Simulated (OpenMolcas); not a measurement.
# Ta³⁺ among point charges: CASSCF levels and susceptibility, part 2 of 2

Aim: the splitting of the states of Ta³⁺ in the field of 6 point charges, its lowest levels with spin-orbit coupling and its magnetic susceptibility.

OpenMolcas 26.06; ANO-RCC-VDZP, DKH2, active space 2 electrons in 5 orbitals (5d), orbitals: per spin and parity. Surroundings: 6 point charges of -1.36 e arranged as a tetragonal octahedron (D4h), 1.9 Å from the ion, with the axial distance 1.691 Å. The active orbitals were held to one l. The steps go on from the part before.

## Step 5: RASSI: spin-orbit coupling between the states

File a.inp:

```
&RASSI
NrOfJobIphs=2 10 15
1 2 3 4 5 6 7 8 9 10
1 2 3 4 5 6 7 8 9 10 11 12 13 14 15
IphNames
JOB001
JOB002
EJob
SpinOrbit
DIPRint=1.0
SOCoupling=1000.0
Subsets=2
Property=9
'ANGMOM' 1 'ANGMOM' 2 'ANGMOM' 3 'MLTPL  1' 1 'MLTPL  1' 2 'MLTPL  1' 3
'AMFI' 1 'AMFI' 2 'AMFI' 3
SOProperty=3
'ANGMOM' 1 'ANGMOM' 2 'ANGMOM' 3
```

Command:

```sh
$ OMP_NUM_THREADS=1 MOLCAS_MEM=1689 MOLCAS_PROJECT=a pymolcas a.inp > a.log
```

Standard output:

```text
SPIN-FREE ENERGIES:
  (Shifted by EMIN (a.u.) =     -15595.5356694032)

 SF State       Relative EMIN(au)   Rel lowest level(eV)    D:o, cm**(-1)      L_eff

     1             0.0000000000        0.0000000000              0.0000         2.8
     2             0.0000000000        0.0000000000              0.0000         2.8
     3             0.0174400229        0.4745671995           3827.6426         2.9
    11             0.0290760289        0.7911990532           6381.4507         3.2
    12             0.0392900591        1.0691369739           8623.1712         3.1
    13             0.0392900591        1.0691369739           8623.1712         3.1
    14             0.0580697957        1.5801596392          12744.8470         3.1
    15             0.0584352275        1.5901035459          12825.0500         3.2
    16             0.0996779826        2.7123760848          21876.7885         2.9
     4             0.1005018043        2.7347934162          22057.5965         2.8
     5             0.1005018043        2.7347934162          22057.5965         2.8
     6             0.1140391500        3.1031633574          25028.7004         1.2
     7             0.1289309931        3.5083910511          28297.0822         3.0
    17             0.1336896471        3.6378806253          29341.4860         4.0
    18             0.1439014424        3.9157577317          31582.7160         3.3
    19             0.1439014424        3.9157577317          31582.7160         3.3
    20             0.1760594234        4.7908209710          38640.5770         3.1
     8             0.1786589114        4.8615566437          39211.0987         1.6
     9             0.1786589114        4.8615566437          39211.0987         1.6
    21             0.2032530368        5.5307968902          44608.8853         3.8
    22             0.2032530368        5.5307968902          44608.8853         3.8
    10             0.2342343536        6.3738414681          51408.4984         3.0
    23             0.2535959279        6.9006967456          55657.8728         2.8
    24             0.2848024117        7.7498684295          62506.9043         3.0
    25             0.3736628991       10.1678854725          82009.5270         2.6
     Dipole printing threshold changed to   1.00000000E+00
Eigenvalues of complex Hamiltonian:
   -----------------------------------
  (Shifted by EMIN (a.u.) =     -15595.5356694032)

 SO State       Relative EMIN(au)   Rel lowest level(eV)    D:o, cm**(-1)     J-value

     1            -0.0087560853        0.0000000000              0.0000         1.7
     2            -0.0080705850        0.0186534118            150.4499         1.9
     3            -0.0038099562        0.1345910282           1085.5499         2.0
     4            -0.0038099562        0.1345910281           1085.5499         2.0
     5            -0.0027538185        0.1633299996           1317.3453         1.8
     6             0.0041858763        0.3521687141           2840.4322         2.1
     7             0.0170884200        0.7032648155           5672.2133         2.9
     8             0.0170884200        0.7032648155           5672.2133         2.9
     9             0.0185824794        0.7439202426           6000.1214         3.1
    10             0.0297459729        1.0476943750           8450.2250         2.1
    11             0.0376407293        1.2625216407          10182.9238         2.5
    12             0.0376407293        1.2625216407          10182.9238         2.5
    13             0.0559589822        1.7609866958          14203.3156         2.5
    14             0.0575852385        1.8052393840          14560.2376         2.5
    15             0.0963394580        2.8597954206          23065.8056         2.2
    16             0.0982463507        2.9116846145          23484.3202         2.4
    17             0.0990591221        2.9338012502          23662.7029         2.2
    18             0.1007464299        2.9797152345          24033.0241         2.2
    19             0.1007464299        2.9797152345          24033.0241         2.2
    20             0.1031041162        3.0438711479          24550.4765         2.2
    21             0.1054659414        3.1081396841          25068.8372         2.4
    22             0.1145430080        3.3551392492          27061.0230         1.8
    23             0.1145430080        3.3551392491          27061.0230         1.8
    24             0.1168482387        3.4178677742          27566.9627         2.1
    25             0.1289646483        3.7475720754          30226.2072         2.6
    26             0.1289646483        3.7475720754          30226.2072         2.6
    27             0.1292479130        3.7552800987          30288.3766         2.8
    28             0.1352333049        3.9181509096          31602.0183         1.6
    29             0.1448934139        4.1810158674          33722.1672         2.5
    30             0.1448934139        4.1810158674          33722.1672         2.5
    31             0.1715249206        4.9056960821          39567.1073         2.4
    32             0.1745315902        4.9875117306          40226.9950         1.6
    33             0.1754128780        5.0114927944          40420.4153         1.8
    34             0.1786453828        5.0994537300          41129.8681         2.0
    35             0.1786453828        5.0994537299          41129.8681         2.0
    36             0.1840476950        5.2464581337          42315.5386         1.8
    37             0.1873253791        5.3356484615          43034.9071         1.7
    38             0.2040676946        5.7912300765          46709.4206         3.6
    39             0.2040676946        5.7912300765          46709.4206         3.6
    40             0.2374700030        6.7001531925          54040.3800         2.6
    41             0.2374700030        6.7001531924          54040.3800         2.6
Weights of the five most important spin-orbit-free states for each spin-orbit state.

 SO State  Total energy (au)           Spin-free states, spin, and weights
 -------------------------------------------------------------------------------------------------------
    1        -0.008756       1 1.0  0.4836    2 1.0  0.4836   15 0.0  0.0141    7 1.0  0.0089    4 1.0  0.0047
    2        -0.008071       1 1.0  0.4866    2 1.0  0.4866   14 0.0  0.0120    4 1.0  0.0055    5 1.0  0.0055
    3        -0.003810       2 1.0  0.8521    3 1.0  0.0872    1 1.0  0.0285   12 0.0  0.0177    7 1.0  0.0058
    4        -0.003810       1 1.0  0.8521    3 1.0  0.0872    2 1.0  0.0285   13 0.0  0.0177    7 1.0  0.0058
    5        -0.002754       2 1.0  0.3495    1 1.0  0.3495    3 1.0  0.2056   11 0.0  0.0714    5 1.0  0.0083
    6         0.004186       2 1.0  0.4938    1 1.0  0.4938    4 1.0  0.0048    5 1.0  0.0048   17 0.0  0.0028
    7         0.017088       3 1.0  0.8627    2 1.0  0.0769    1 1.0  0.0246   12 0.0  0.0125   13 0.0  0.0085
    8         0.017088       3 1.0  0.8627    1 1.0  0.0769    2 1.0  0.0246   13 0.0  0.0125   12 0.0  0.0085
    9         0.018582       3 1.0  0.7050    1 1.0  0.1262    2 1.0  0.1262   11 0.0  0.0192   16 0.0  0.0159
   10         0.029746      11 0.0  0.8887    3 1.0  0.0624    6 1.0  0.0161    2 1.0  0.0141    1 1.0  0.0141
   11         0.037641      13 0.0  0.5894   12 0.0  0.3320    3 1.0  0.0382    5 1.0  0.0094    4 1.0  0.0086
   12         0.037641      12 0.0  0.5894   13 0.0  0.3320    3 1.0  0.0382    4 1.0  0.0094    5 1.0  0.0086
```

These steps took 6.1 s in all on 1 thread of Arm Neoverse V1, shared host.

Spin-free states, with their symmetry labels:

| state | degeneracy | E (cm-1) | free-ion L (%) |
| --- | --- | --- | --- |
| 3E | 2 | 0 | F (87) |
| 3A2 | 1 | 3828 | F (92) |
| 1A1 | 1 | 6381 | G (54) |
| 1E | 2 | 8623 | D (51) |
| 1B2 | 1 | 12745 | D (51) |
| 1B1 | 1 | 12825 | G (53) |
| 1A1 | 1 | 21877 | G (57) |
| 3E | 2 | 22058 | F (91) |
| 3A2 | 1 | 25029 | P (92) |
| 3B2 | 1 | 28297 | F (100) |
| 1A2 | 1 | 29341 | G (100) |
| 1E | 2 | 31583 | G (61) |
| 1B2 | 1 | 38641 | G (51) |
| 3E | 2 | 39211 | P (79) |
| 1E | 2 | 44609 | G (91) |
| 3B1 | 1 | 51408 | F (100) |
| 1A1 | 1 | 55658 | G (44) |
| 1B1 | 1 | 62507 | D (53) |
| 1A1 | 1 | 82010 | G (44) |

With spin-orbit coupling:

```json
{"E (cm-1)": "0.0", "Degeneracy": "1", "Label": "B1", "2S+1": "3", "g": ""}
{"E (cm-1)": "150.4", "Degeneracy": "1", "Label": "B2", "2S+1": "3", "g": ""}
{"E (cm-1)": "1086", "Degeneracy": "2", "Label": "E", "2S+1": "3", "g": "0.00 0.00 1.57"}
{"E (cm-1)": "1317", "Degeneracy": "1", "Label": "A1", "2S+1": "3", "g": ""}
{"E (cm-1)": "2840", "Degeneracy": "1", "Label": "A2", "2S+1": "3", "g": ""}
{"E (cm-1)": "5672", "Degeneracy": "2", "Label": "E", "2S+1": "3", "g": "0.00 0.00 2.93"}
{"E (cm-1)": "6000", "Degeneracy": "1", "Label": "A1", "2S+1": "3", "g": ""}
{"E (cm-1)": "8450", "Degeneracy": "1", "Label": "A1", "2S+1": "1", "g": ""}
{"E (cm-1)": "10183", "Degeneracy": "2", "Label": "E", "2S+1": "1", "g": "0.00 0.00 1.29"}
{"E (cm-1)": "14203", "Degeneracy": "1", "Label": "B2", "2S+1": "1", "g": ""}
{"E (cm-1)": "14560", "Degeneracy": "1", "Label": "B1", "2S+1": "1", "g": ""}
{"E (cm-1)": "23066", "Degeneracy": "1", "Label": "A1", "2S+1": "1", "g": ""}
{"E (cm-1)": "23484", "Degeneracy": "1", "Label": "B1", "2S+1": "3", "g": ""}
{"E (cm-1)": "23663", "Degeneracy": "1", "Label": "B2", "2S+1": "3", "g": ""}
{"E (cm-1)": "24033", "Degeneracy": "2", "Label": "E", "2S+1": "3", "g": "0.00 0.00 1.14"}
{"E (cm-1)": "24550", "Degeneracy": "1", "Label": "A2", "2S+1": "3", "g": ""}
{"E (cm-1)": "25069", "Degeneracy": "1", "Label": "A1", "2S+1": "3", "g": ""}
{"E (cm-1)": "27061", "Degeneracy": "2", "Label": "E", "2S+1": "3", "g": "0.00 0.00 3.30"}
{"E (cm-1)": "27567", "Degeneracy": "1", "Label": "A1", "2S+1": "3", "g": ""}
{"E (cm-1)": "30226", "Degeneracy": "2", "Label": "E", "2S+1": "3", "g": "0.00 0.00 3.15"}
{"E (cm-1)": "30288", "Degeneracy": "1", "Label": "B1", "2S+1": "3", "g": ""}
{"E (cm-1)": "31602", "Degeneracy": "1", "Label": "A2", "2S+1": "1", "g": ""}
{"E (cm-1)": "33722", "Degeneracy": "2", "Label": "E", "2S+1": "1", "g": "0.00 0.00 2.21"}
{"E (cm-1)": "39567", "Degeneracy": "1", "Label": "B2", "2S+1": "1", "g": ""}
```

Principal g values are given for doublets only; a zero marks a field direction without first-order Zeeman splitting.

Powder χT (cm³ K/mol): 0.00 at 2 K, 0.00 at 5 K, 0.00 at 10 K, 0.01 at 20 K, 0.02 at 50 K, 0.05 at 100 K, 0.07 at 150 K, 0.09 at 200 K, 0.12 at 250 K, 0.14 at 300 K.

Orbitals of the lowest block (energies include the constant potential of the surroundings):

| shell | space | energy (hartree) | mean occupation | ⟨r²⟩ (bohr²) |
| --- | --- | --- | --- | --- |
| 1s | inactive | -2484.5805 | 2.000 | 0.000446 |
| 2s | inactive | -431.2021 | 2.000 | 0.00729 |
| 2p | inactive | -379.1078 | 6.000 | 0.00601 |
| 3s | inactive | -100.0434 | 2.000 | 0.0477 |
| 3p | inactive | -84.1608 | 6.000 | 0.0483 |
| 3d | inactive | -64.8986 | 10.000 | 0.0404 |
| 4s | inactive | -20.5431 | 2.000 | 0.238 |
| 4p | inactive | -15.2092 | 6.000 | 0.270 |
| 4d | inactive | -8.1103 | 10.000 | 0.318 |
| 4f | inactive | -0.2164 | 14.000 | 0.492 |
| 5s | inactive | -1.9094 | 2.000 | 1.39 |
| 5p | inactive | -0.4774 | 6.000 | 1.86 |
| 5d | RAS2 |  | 2.000 | 5.09 |

## Step 6: Outcome

This closing draws on all 2 parts.

| quantity | value |
| --- | --- |
| method | CASSCF |
| spin-free ground state | 3E, 2-fold in its orbital part |
| first state of the same spin within the active space | 3A2 at 3830 cm⁻¹ |
| lowest level | 1-fold B1 |
| next level | 150.4 cm⁻¹ |
| χT at 300 K | 0.14 cm³ K/mol |
| effective moment at 300 K | 1.07 μB |

**Reading.** The spin-free ground state (3E) comes to 87 % from free-ion F terms and keeps the highest spin of the shell. χT at 300 K is 0.14, against 1.00 cm³ K/mol for the spin alone, so spin-orbit coupling lowers it. The field of point charges can differ much from that of real complexes. Point charges carry no covalency, so the field is a model and not that of real ligands.
